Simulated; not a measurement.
# Be5H: what a guessed cell relaxes into, part 2 of 2

The task: take a trial cell of Be5H to zero force and stress.

DFT PBE, scalar-relativistic, plane waves, PAW. Earlier steps stand in the parts before.

## Step 5: Relaxation on the finer mesh

The end of the coarse run is made exact in the group found at a tolerance of 0.06 Å and reduced to its primitive cell.

input.yaml

```yaml
crystal:
  lattice:
    - [3.8518202111, 0.0, 0.0]
    - [-1.9259101055, 3.3357741536, 0.0]
    - [0.0, 0.0, 3.5311074304]
  atoms:
    - { symbol: Be, position: [0.6666666667, 0.3333333333, 0.5] }
    - { symbol: Be, position: [0.3315669424, 0.0, 0.0] }
    - { symbol: Be, position: [0.6684330576, 0.6684330576, 0.0] }
    - { symbol: Be, position: [0.0, 0.3315669424, 0.0] }
    - { symbol: Be, position: [0.3333333333, 0.6666666667, 0.5] }
    - { symbol: H, position: [0.0, 0.0, 0.5] }
basis:
  ecutwfc: 420
kpoints:
  mp_grid: { grid: [12, 12, 10] }
hamiltonian:
  xc: pbe
scf:
  occupations: { method: gaussian, width: 0.1 }
output:
  forces: true
  stress: true
  eigenvalues: true
relax:
  adjacent_minimum: "off"
  f_tol: 0.01
  max_steps: 80
  cell: { stress_tol: 0.05 }
```

Launch:

```
dft run input.yaml --threads 1 --pin off --max-ram 2048MiB --backend cpu --events-out ev --progress --plain --runs-dir out
```

The program printed:

```text
Warning: RAYON_NUM_THREADS=1 ignored (pool sized by the plan → 1); use --threads N
Engine: dft, aarch64-unknown-linux-gnu
Pseudopotentials: kind: paw
Pseudopotential: Be, paw, valence charge 2, recommended cutoff 420 eV (normal), Be.paw
Pseudopotential: H, paw, valence charge 1, recommended cutoff 420 eV (normal), H.paw
Functional definition: PBE
  parameter kappa = 0.804
  parameter beta = 0.06672455060314922
  exchange = pbe_x(kappa = kappa, mu = beta*pi^2/3)
  correlation = pbe_c(beta = beta)
Crystal: 6 atoms, lattice volume = 45.371 Å³
Basis set: ecut = 420 eV, 887 PW (Γ), exchange–correlation on 54×54×48 points (8 copies of the dense FFT grid, shifted against one another)
Bands: 12, of which v1, the nominal top of the filled ones, is band 6 counted from 1 (5 counted from 0)
Symmetry: 12 space group operations
Space group: P-62m (ITA 189), of the structure as read, at distance tolerance 3.6e-5 Å
k-points: 114 of 1440 (time reversal used)
Non-local potential: Be, projectors of the file, l = 0: 2, l = 1: 2, l = 2: 1
Non-local potential: H, projectors of the file, l = 0: 2, l = 1: 1
PAW form: soft (Blöchl's): semilocal exchange-correlation on the pseudo side does not see the compensation charge
PAW one-centre angular grid: Be, 110 points (default); XC on 64 Gauss nodes
PAW one-centre angular grid: H, 110 points (default); XC on 64 Gauss nodes
Initial density: superposition of atomic densities (neutral atoms: chi_scale 0, normalization atom), corrected by the library's trained network
Initial wavefunctions: pseudopotential atomic-orbital guess
Functional: x = pbe(κ = 0.804, μ = 0.2195149727645171), c = pbe(β = 0.06672455060314922)
SCF iter   1: F=—  HF=-477.362993 eV  |F-HF|=—  |Δ(HF+E_count)|=         —  Δρ=2.19e-3  dr2=1.60e-3  ethr=1.77e-3  ⟨swp⟩=5.3  Hψ=8533  notcnv=0  defer=1
preconditioner: auto → none  [metal: Δε(μ)=0.034 eV  Ē_g=9.629 eV  σ=0.100 eV  W_gap=0.18  n_scr=8 (ndim 8)  ℏωp=18.3 eV  f_vac=0.000  D(μ)=1.48/eV (n_scr^D=8)  sad-step TF]
SCF iter   2: F=—  HF=-477.363479 eV  |F-HF|=—  |Δ(HF+E_count)|=   4.86e-4  Δρ=1.35e-3  dr2=5.82e-4  ethr=1.46e-5  ⟨swp⟩=1.4  Hψ=2332  notcnv=0  defer=1
SCF iter   3: F=—  HF=-477.363572 eV  |F-HF|=—  |Δ(HF+E_count)|=   9.27e-5  Δρ=8.31e-5  dr2=5.96e-6  ethr=5.29e-6  ⟨swp⟩=1.0  Hψ=1175  notcnv=0  defer=1
SCF iter   4: F=—  HF=-477.363801 eV  |F-HF|=—  |Δ(HF+E_count)|=   2.29e-4  Δρ=3.08e-5  dr2=4.71e-7  ethr=5.42e-8  ⟨swp⟩=2.3  Hψ=1739  notcnv=0  defer=1
iter 5 did not close the SCF: its close was put off for the readings that it lacked (scf_convergence_deferred on its scf_iter line)
SCF iter   5: F=-477.363801 eV  HF=-477.363801 eV  |F-HF|=8.50e-9  |Δ(HF+E_count)|=   2.49e-8  Δρ=8.49e-6  dr2=3.12e-8  ethr=4.29e-9  ⟨swp⟩=2.0  Hψ=1657  notcnv=0  defer=1
SCF iter   6: F=-477.363801 eV  HF=-477.363801 eV  |F-HF|=2.32e-10  |Δ(HF+E_count)|=   1.84e-9  Δρ=1.29e-6  dr2=7.16e-10  ethr=2.84e-10  ⟨swp⟩=3.7  Hψ=5264  notcnv=0
SCF 1 converged in 6 iterations: F = -477.363801 eV  dr2 = 7.16e-10
relax step   1: F+E_penalty+E_count = -477.36380073 eV  Δ(F+E_penalty+E_count) = +0.000e0 eV  max|allowed force component| = 8.825e-2 eV/Å  Δτ_max = 0.0000 Å  P = +0.016 GPa  Ω = 45.371 Å³  (6 SCF iters, dr2 threshold 1.00e-7 eV, accepted)
Crystal: 6 atoms, lattice volume = 45.347 Å³
Initial density: handed on by an earlier stage of this run
Initial wavefunctions: those handed on with the density
iter 1 solved again at ethr=3.33e-6 eV; its pass at ethr=3.10e-3 eV (dr2=3.66e-4 eV) is discarded
SCF iter   1: F=—  HF=-477.366360 eV  |F-HF|=—  |Δ(HF+E_count)|=         —  Δρ=7.08e-4  dr2=3.81e-4  ethr=3.33e-6  ⟨swp⟩=2.5  Hψ=9057  notcnv=0
preconditioner: auto → none  [metal: Δε(μ)=0.049 eV  Ē_g=9.630 eV  σ=0.100 eV  W_gap=0.27  n_scr=8 (ndim 8)  ℏωp=18.3 eV  f_vac=0.000  D(μ)=1.28/eV (n_scr^D=8)]
SCF iter   2: F=—  HF=-477.366423 eV  |F-HF|=—  |Δ(HF+E_count)|=   6.34e-5  Δρ=2.32e-4  dr2=2.39e-5  ethr=3.33e-6  ⟨swp⟩=2.2  Hψ=1903  notcnv=0
SCF iter   3: F=—  HF=-477.366417 eV  |F-HF|=—  |Δ(HF+E_count)|=   5.58e-6  Δρ=6.08e-5  dr2=1.26e-6  ethr=2.17e-7  ⟨swp⟩=1.1  Hψ=1436  notcnv=0
SCF iter   4: F=-477.366417 eV  HF=-477.366417 eV  |F-HF|=9.59e-9  |Δ(HF+E_count)|=   3.72e-8  Δρ=1.88e-5  dr2=9.61e-8  ethr=5.45e-9  ⟨swp⟩=4.8  Hψ=5565  notcnv=0
SCF 2 converged in 4 iterations: F = -477.366417 eV  dr2 = 9.61e-8
relax step   2: F+E_penalty+E_count = -477.36641744 eV  Δ(F+E_penalty+E_count) = -2.617e-3 eV  max|allowed force component| = 5.922e-2 eV/Å  Δτ_max = 0.0055 Å  P = +0.038 GPa  Ω = 45.347 Å³  energy of the carried Pulay correction = +1.140e-5 eV  (4 SCF iters, dr2 threshold 6.00e-7 eV, accepted)
Crystal: 6 atoms, lattice volume = 45.343 Å³
iter 1 solved again at ethr=1.45e-5 eV; its pass at ethr=3.10e-3 eV (dr2=1.60e-3 eV) is discarded
SCF iter   1: F=—  HF=-477.367983 eV  |F-HF|=—  |Δ(HF+E_count)|=         —  Δρ=1.39e-3  dr2=1.67e-3  ethr=1.45e-5  ⟨swp⟩=2.1  Hψ=9152  notcnv=0
preconditioner: auto → none  [metal: Δε(μ)=0.061 eV  Ē_g=9.628 eV  σ=0.100 eV  W_gap=0.33  n_scr=8 (ndim 8)  ℏωp=18.3 eV  f_vac=0.000  D(μ)=1.08/eV (n_scr^D=8)]
SCF iter   2: F=—  HF=-477.367393 eV  |F-HF|=—  |Δ(HF+E_count)|=   5.90e-4  Δρ=3.95e-4  dr2=7.49e-5  ethr=1.45e-5  ⟨swp⟩=2.2  Hψ=1866  notcnv=0
SCF iter   3: F=—  HF=-477.367529 eV  |F-HF|=—  |Δ(HF+E_count)|=   1.36e-4  Δρ=9.86e-5  dr2=3.51e-6  ethr=6.81e-7  ⟨swp⟩=1.9  Hψ=1918  notcnv=0
SCF iter   4: F=-477.367529 eV  HF=-477.367529 eV  |F-HF|=5.78e-8  |Δ(HF+E_count)|=   2.20e-7  Δρ=3.02e-5  dr2=1.97e-7  ethr=5.30e-9  ⟨swp⟩=5.0  Hψ=6106  notcnv=0
SCF 3 converged in 4 iterations: F = -477.367529 eV  dr2 = 1.97e-7
relax step   3: F+E_penalty+E_count = -477.36752878 eV  Δ(F+E_penalty+E_count) = -1.111e-3 eV  max|allowed force component| = 2.262e-2 eV/Å  Δτ_max = 0.0105 Å  P = -0.035 GPa  Ω = 45.343 Å³  energy of the carried Pulay correction = +1.321e-5 eV  (4 SCF iters, dr2 threshold 5.83e-7 eV, accepted)
Crystal: 6 atoms, lattice volume = 45.335 Å³
iter 1 solved again at ethr=1.32e-6 eV; its pass at ethr=3.10e-3 eV (dr2=1.45e-4 eV) is discarded
SCF iter   1: F=—  HF=-477.367490 eV  |F-HF|=—  |Δ(HF+E_count)|=         —  Δρ=3.97e-4  dr2=1.48e-4  ethr=1.32e-6  ⟨swp⟩=1.3  Hψ=8323  notcnv=0
preconditioner: auto → none  [metal: Δε(μ)=0.033 eV  Ē_g=9.631 eV  σ=0.100 eV  W_gap=0.18  n_scr=8 (ndim 8)  ℏωp=18.3 eV  f_vac=0.000  D(μ)=1.08/eV (n_scr^D=8)]
SCF iter   2: F=—  HF=-477.367438 eV  |F-HF|=—  |Δ(HF+E_count)|=   5.23e-5  Δρ=9.82e-5  dr2=5.04e-6  ethr=1.32e-6  ⟨swp⟩=2.2  Hψ=1892  notcnv=0
SCF iter   3: F=—  HF=-477.367592 eV  |F-HF|=—  |Δ(HF+E_count)|=   1.54e-4  Δρ=2.65e-5  dr2=2.87e-7  ethr=4.58e-8  ⟨swp⟩=2.0  Hψ=1958  notcnv=0
SCF iter   4: F=-477.367591 eV  HF=-477.367591 eV  |F-HF|=1.96e-9  |Δ(HF+E_count)|=   5.24e-8  Δρ=6.53e-6  dr2=9.54e-9  ethr=3.26e-10  ⟨swp⟩=4.1  Hψ=3764  notcnv=0
SCF 4 converged in 4 iterations: F = -477.367591 eV  dr2 = 9.54e-9
relax step   4: F+E_penalty+E_count = -477.36759146 eV  Δ(F+E_penalty+E_count) = -6.268e-5 eV  max|allowed force component| = 6.798e-3 eV/Å  Δτ_max = 0.0026 Å  P = +0.015 GPa  Ω = 45.335 Å³  energy of the carried Pulay correction = +1.702e-5 eV  (4 SCF iters, dr2 threshold 3.58e-8 eV, accepted)
iter 1 solved again at ethr=6.59e-8 eV; its pass at ethr=3.10e-3 eV (dr2=7.25e-6 eV) is discarded
SCF iter   1: F=—  HF=-477.367451 eV  |F-HF|=—  |Δ(HF+E_count)|=         —  Δρ=8.99e-5  dr2=7.34e-6  ethr=6.59e-8  ⟨swp⟩=1.2  Hψ=8242  notcnv=0
preconditioner: auto → none  [metal: Δε(μ)=0.041 eV  Ē_g=9.630 eV  σ=0.100 eV  W_gap=0.23  n_scr=8 (ndim 8)  ℏωp=18.3 eV  f_vac=0.000  D(μ)=1.10/eV (n_scr^D=8)]
SCF iter   2: F=—  HF=-477.367607 eV  |F-HF|=—  |Δ(HF+E_count)|=   1.56e-4  Δρ=2.22e-5  dr2=2.36e-7  ethr=6.59e-8  ⟨swp⟩=2.4  Hψ=1947  notcnv=0
SCF iter   3: F=-477.367607 eV  HF=-477.367607 eV  |F-HF|=4.10e-9  |Δ(HF+E_count)|=   5.27e-8  Δρ=9.31e-6  dr2=2.96e-8  ethr=4.47e-10  ⟨swp⟩=4.0  Hψ=3585  notcnv=0
SCF 5 converged in 3 iterations: F = -477.367607 eV  dr2 = 2.96e-8
relax step   5: F+E_penalty+E_count = -477.36760730 eV  Δ(F+E_penalty+E_count) = -1.584e-5 eV  max|allowed force component| = 1.820e-4 eV/Å  Δτ_max = 0.0004 Å  P = +0.006 GPa  Ω = 45.335 Å³  energy of the carried Pulay correction = +1.705e-5 eV  (3 SCF iters, dr2 threshold 4.92e-8 eV, accepted)
Initial wavefunctions: pseudopotential atomic-orbital guess (no wavefunctions were taken with the density)
iter 1 solved again at ethr=2.23e-9 eV; its pass at ethr=3.10e-3 eV (dr2=2.45e-7 eV) is discarded
SCF iter   1: F=—  HF=-477.367452 eV  |F-HF|=—  |Δ(HF+E_count)|=         —  Δρ=3.11e-5  dr2=4.64e-8  ethr=2.23e-9  ⟨swp⟩=3.1  Hψ=12185  notcnv=0
preconditioner: auto → none  [metal: Δε(μ)=0.039 eV  Ē_g=9.630 eV  σ=0.100 eV  W_gap=0.21  n_scr=8 (ndim 8)  ℏωp=18.3 eV  f_vac=0.000  D(μ)=1.09/eV (n_scr^D=8)]
SCF iter   2: F=—  HF=-477.367611 eV  |F-HF|=—  |Δ(HF+E_count)|=   1.59e-4  Δρ=1.54e-5  dr2=8.61e-9  ethr=4.22e-10  ⟨swp⟩=2.0  Hψ=1992  notcnv=0
SCF iter   3: F=—  HF=-477.367612 eV  |F-HF|=—  |Δ(HF+E_count)|=   1.76e-7  Δρ=2.35e-6  dr2=6.98e-10  ethr=7.83e-11  ⟨swp⟩=2.4  Hψ=1936  notcnv=0
SCF iter   4: F=-477.367612 eV  HF=-477.367612 eV  |F-HF|=1.83e-10  |Δ(HF+E_count)|=   3.19e-9  Δρ=5.49e-7  dr2=2.60e-11  ethr=1.00e-12  ⟨swp⟩=2.2  Hψ=4445  notcnv=0
SCF 6 converged in 4 iterations: F = -477.367612 eV  dr2 = 2.60e-11
relax step   6: F+E_penalty+E_count = -477.36761152 eV  Δ(F+E_penalty+E_count) = -4.211e-6 eV  max|allowed force component| = 2.749e-4 eV/Å  Δτ_max = 0.0000 Å  P = +0.005 GPa  Ω = 45.335 Å³  stress off target by 1.58e-2 GPa  SCF on the basis re-selected at this cell (its energy is not comparable with the rows above)  (4 SCF iters)
basis re-selected at this cell: Δ(F+E_penalty+E_count) = -4.211e-6 eV, ΔP = -0.001 GPa vs the last step (what re-selecting the basis moved, of the pressure what is left beyond the Pulay correction that the steps carried, after the strain that the cell walked since its last selection, with what the two solves' SCF thresholds leave and, on support functions, any second-order correction that the steps lacked; it is no measure of the basis error at this ecutwfc). This SCF's stress stands 1.58e-2 GPa from its target on what of the cell is left free (relax.cell.stress_tol is 5.00e-2 GPa) and its largest allowed force component is 2.75e-4 eV/Å (relax.f_tol is 1.00e-2 eV/Å): within both
SCF converged after 4 iterations
Free energy (F): -477.367612 eV
Harris-Foulkes:  -477.367612 eV  (|F-HF|=1.83e-10)
Internal energy: -477.362138 eV  (E = F + TS)
E sigma→0 (E₀):  -477.364875 eV
Entropy (-TS):   -0.005474 eV (-0.912 meV/atom)
Fermi energy:    6.536256 eV
--- Per-component energies (eV) ---
  E_band       = 24.667969
  E_kinetic    = 113.877988
  E_local      = 5.817150  (includes V_loc(G=0)·N_el)
  E_nonlocal   = 24.401558
  E_hartree    = 0.855340
  E_xc         = -106.176706
  E_vxc        = -113.487159  (∫ρ·V_xc dr)
  E_paw        = -298.305155  (= ΣΔE_a)
  E_vpaw       = -7.651417  (= ΣTr[D̂ρ^β])
  E_aug_tail   = -0.000828  (compensation charges beyond the density's cutoff)
  E_ewald      = -217.831484
  E_smearing   = -0.005474  (= −TS)
  E_closure    = -0.000000  (closes the sum)
  Σ components = -477.367612   (vs F -477.367612, Δ=0.00e0)
--- Forces (eV/Å), atoms counted from 1 ---
  atom   1  Be    -0.00000000     0.00000000     0.00000000
  atom   2  Be     0.00027493    -0.00000000     0.00000000
  atom   3  Be    -0.00013747    -0.00023810     0.00000000
  atom   4  Be    -0.00013747     0.00023810     0.00000000
  atom   5  Be    -0.00000000    -0.00000000     0.00000000
  atom   6  H      0.00000000    -0.00000000     0.00000000
  max |Σ_I F_I| component: 1.60e-16 eV/Å
--- Stress (GPa, compression-positive) ---
        0.015814      -0.000000       0.000000
       -0.000000       0.015814       0.000000
        0.000000       0.000000      -0.015492
  P = ⅓ Tr σ = 0.0054 GPa (0.054 kbar)
--- Band table (eV; the first three rows and the last of 114) ---
  k-point 0: bands = ["-4.2427", "3.7485", "4.5556", "5.4086", "5.4086", "6.4286", "8.2422", "8.2422", "8.4283", "14.2774", "14.8274", "14.8274"]
  k-point 1: bands = ["-4.1503", "2.8940", "5.0401", "5.5118", "5.5118", "6.4082", "8.2237", "8.2237", "8.9207", "14.2699", "14.3312", "14.6752"]
  k-point 2: bands = ["-3.8737", "1.5969", "5.5740", "5.8145", "5.8145", "6.3556", "8.1717", "8.1717", "9.7248", "13.3873", "13.3873", "13.8330"]
  k-point 113: bands = ["0.0730", "1.2321", "1.2321", "2.3976", "2.3976", "2.5325", "10.2643", "13.5632", "13.5632", "13.5794", "14.8539", "14.8539"]
--- Relaxed structure (5 steps of the walk, 5 accepted, 1 SCFs on fresh bases) ---
  F+E_penalty+E_count = -477.36761152 eV   max|allowed force component| = 2.749e-4 eV/Å   (the final SCF, on the basis selected at the relaxed cell)
  cell:  # Å, volume = 45.3347 Å³
    - [3.865948311823142, -2.897350140020566e-11, 0.0]
    - [-1.9329741558864793, 3.348009447770892, 0.0]
    - [0.0, 0.0, 3.5025784822823933]
  atoms:
    - { symbol: Be, position: [0.6666666666666666, 0.3333333333333333, 0.5] }
    - { symbol: Be, position: [0.3279938823922547, -1.3305687656333102e-19, 0.0] }
    - { symbol: Be, position: [0.6720061176077454, 0.6720061176077456, 0.0] }
    - { symbol: Be, position: [-2.7755575615628914e-17, 0.32799388239225463, 0.0] }
    - { symbol: Be, position: [0.33333333333333337, 0.6666666666666669, 0.5] }
    - { symbol: H, position: [6.63778643078857e-20, -5.958748678205119e-20, 0.5] }
```

Run time: 69 s. Hardware: 1 thread of Arm Neoverse N1, shared host; peak memory 0.36 GiB.

The steps of the relaxation:

| step | energy from step 1 (eV/cell) | largest force component (eV/Å) | pressure (GPa) | volume (Å³) |
| --- | --- | --- | --- | --- |
| 1 | 0.0000 | 0.0882 | 0.02 | 45.37 |
| 2 | -0.0026 | 0.0592 | 0.04 | 45.35 |
| 3 | -0.0037 | 0.0226 | -0.04 | 45.34 |
| 4 | -0.0038 | 0.0068 | 0.01 | 45.33 |
| 5 | -0.0038 | 0.0002 | 0.01 | 45.33 |
| 6 | -0.0038 | 0.0003 | 0.01 | 45.33 |

Step 1 is the start. Step 6 repeats the geometry before it on a plane-wave basis chosen anew for that cell, so its energy need not be comparable with the rows above.

|  | before | after | change |
| --- | --- | --- | --- |
| a (Å) | 3.852 | 3.866 | +0.4 % |
| b (Å) | 3.852 | 3.866 | +0.4 % |
| c (Å) | 3.531 | 3.503 | -0.8 % |
| volume (Å³/atom) | 7.56 | 7.56 | -0.1 % |
| shortest distance (Å) | 2.179 | 2.162 | -0.8 % |
| space group (0.01 Å) | P-62m | P-62m | same |

The run keeps the 12 symmetry operations of the start, so it could not have lowered the symmetry.

## Step 6: Changed: occupations.method tetrahedron, dr2_threshold 1.0e-08, width left out

input.yaml

```yaml
crystal:
  lattice:
    - [3.8659483118, 0.0, 0.0]
    - [-1.9329741559, 3.3480094478, 0.0]
    - [0.0, 0.0, 3.5025784823]
  atoms:
    - { symbol: Be, position: [0.6666666667, 0.3333333333, 0.5] }
    - { symbol: Be, position: [0.3279938824, 0.0, 0.0] }
    - { symbol: Be, position: [0.6720061176, 0.6720061176, 0.0] }
    - { symbol: Be, position: [0.0, 0.3279938824, 0.0] }
    - { symbol: Be, position: [0.3333333333, 0.6666666667, 0.5] }
    - { symbol: H, position: [0.0, 0.0, 0.5] }
basis:
  ecutwfc: 420
kpoints:
  mp_grid: { grid: [12, 12, 10] }
hamiltonian:
  xc: pbe
scf:
  occupations: { method: tetrahedron }
  convergence: { dr2_threshold: 1.0e-08 }
output:
  forces: true
  eigenvalues: true
  stress: true
```

Launch:

```
dft run input.yaml --threads 1 --pin off --max-ram 2048MiB --backend cpu --events-out ev --progress --plain --runs-dir out
```

The program printed, shortened:

```text
Warning: output.forces, output.stress, relax.cell or npt_langevin: where a Kohn–Sham band that disperses or a degenerate level is filled in part under the method tetrahedron, the forces or the stress that this run publishes need not agree with its energy (scf.occupations.method in the [...]
Warning: output.stress: scf.convergence.dr2_threshold = 1e-8 eV is looser than the 6e-10 eV advised for a printed stress (1e-10 eV for each atom of the cell: 6). What an SCF threshold leaves in a stress goes as its square root, and in the free energy as the threshold itself, and one [...]
Warning: RAYON_NUM_THREADS=1 ignored (pool sized by the plan → 1); use --threads N
[...]
[... 4 set-up lines as earlier in the session ...]
[...]
Crystal: 6 atoms, lattice volume = 45.335 Å³
Basis set: ecut = 420 eV, 887 PW (Γ), exchange–correlation on 54×54×48 points (8 copies of the dense FFT grid, shifted against one another)
[...]
SCF iter   6: F=-477.366062 eV  HF=-477.366062 eV  |F-HF|=1.07e-9  |Δ(HF+E_count)|=   1.09e-7  Δρ=1.79e-6  dr2=1.89e-9  ethr=9.09e-11  ⟨swp⟩=5.2  Hψ=4945  notcnv=0
[...]
SCF converged after 6 iterations
Stability not checked: this state was not tested for a lower state beside it, because cold or Methfessel-Paxton smearing, or corrected tetrahedra, fill the levels in a way that the test cannot read (fill_not_monotonic; see scf.lower_state_search)
Free energy (F): -477.366062 eV
[...]
E sigma→0 (E₀):  -477.366062 eV
Entropy (-TS):   -0.000100 eV (-0.017 meV/atom)
Fermi energy:    6.511617 eV
[...]
--- Forces (eV/Å), atoms counted from 1 ---
  atom   1  Be    -0.00000000     0.00000000    -0.00000000
  atom   2  Be    -0.01381293     0.00000000     0.00000000
  atom   3  Be     0.00690647     0.01196235    -0.00000000
  atom   4  Be     0.00690647    -0.01196235     0.00000000
  atom   5  Be    -0.00000000     0.00000000     0.00000000
  atom   6  H      0.00000000     0.00000000     0.00000000
[...]
--- Stress (GPa, compression-positive) ---
       -0.348668      -0.000000      -0.000000
       -0.000000      -0.348668      -0.000000
       -0.000000      -0.000000       0.638420
  P = ⅓ Tr σ = -0.0196 GPa (-0.196 kbar)
--- Band table (eV; the first three rows and the last of 114) ---
  k-point 0: bands = ["-4.2423", "3.7482", "4.5568", "5.4081", "5.4081", "6.4271", "8.2425", "8.2425", "8.4296", "14.2760", "14.8273", "14.8273"]
[...]
```

Wall time 10 s (1 thread of Arm Neoverse N1, shared host); peak memory 0.34 GiB.

```csv
run,ending,energy change,pressure (GPa),gap (eV),force (eV/Å),cycles,time
step 5,converged,0,0.0,0.00,0.00,-,69 s
variant,converged,-0.2 meV/atom (σ→0),0.0,0.00,0.01,6,10 s
```

Changing the smearing and convergence setting leaves the energy as it was (-0.2 meV/atom).

## Step 7: Outcome

This closing draws on all 2 parts. Changes of volume or cell count from the first structure of part 1.

| quantity | value |
| --- | --- |
| symmetry at the end (tolerance 0.05 Å) | space group P-62m (No. 189) |
| conventional cell | a = 3.866 Å, b = 3.866 Å, c = 3.503 Å, α = 90.00°, β = 90.00°, γ = 120.00° |
| volume | 7.56 Å³/atom |
| energy over the elements (uncorrected; H, N, O, F and Cl as molecules) | +0.39 eV/atom |
| gap on the mesh | none (metal) |

**Reading.** The space group P-62m (No. 189) is kept, and the volume per atom shrinks by 15.5 % from the first guess. The formation energy is positive, so the separate elements lie lower. No finished test with a distortion of lower symmetry is shown, so the end may be a saddle point.
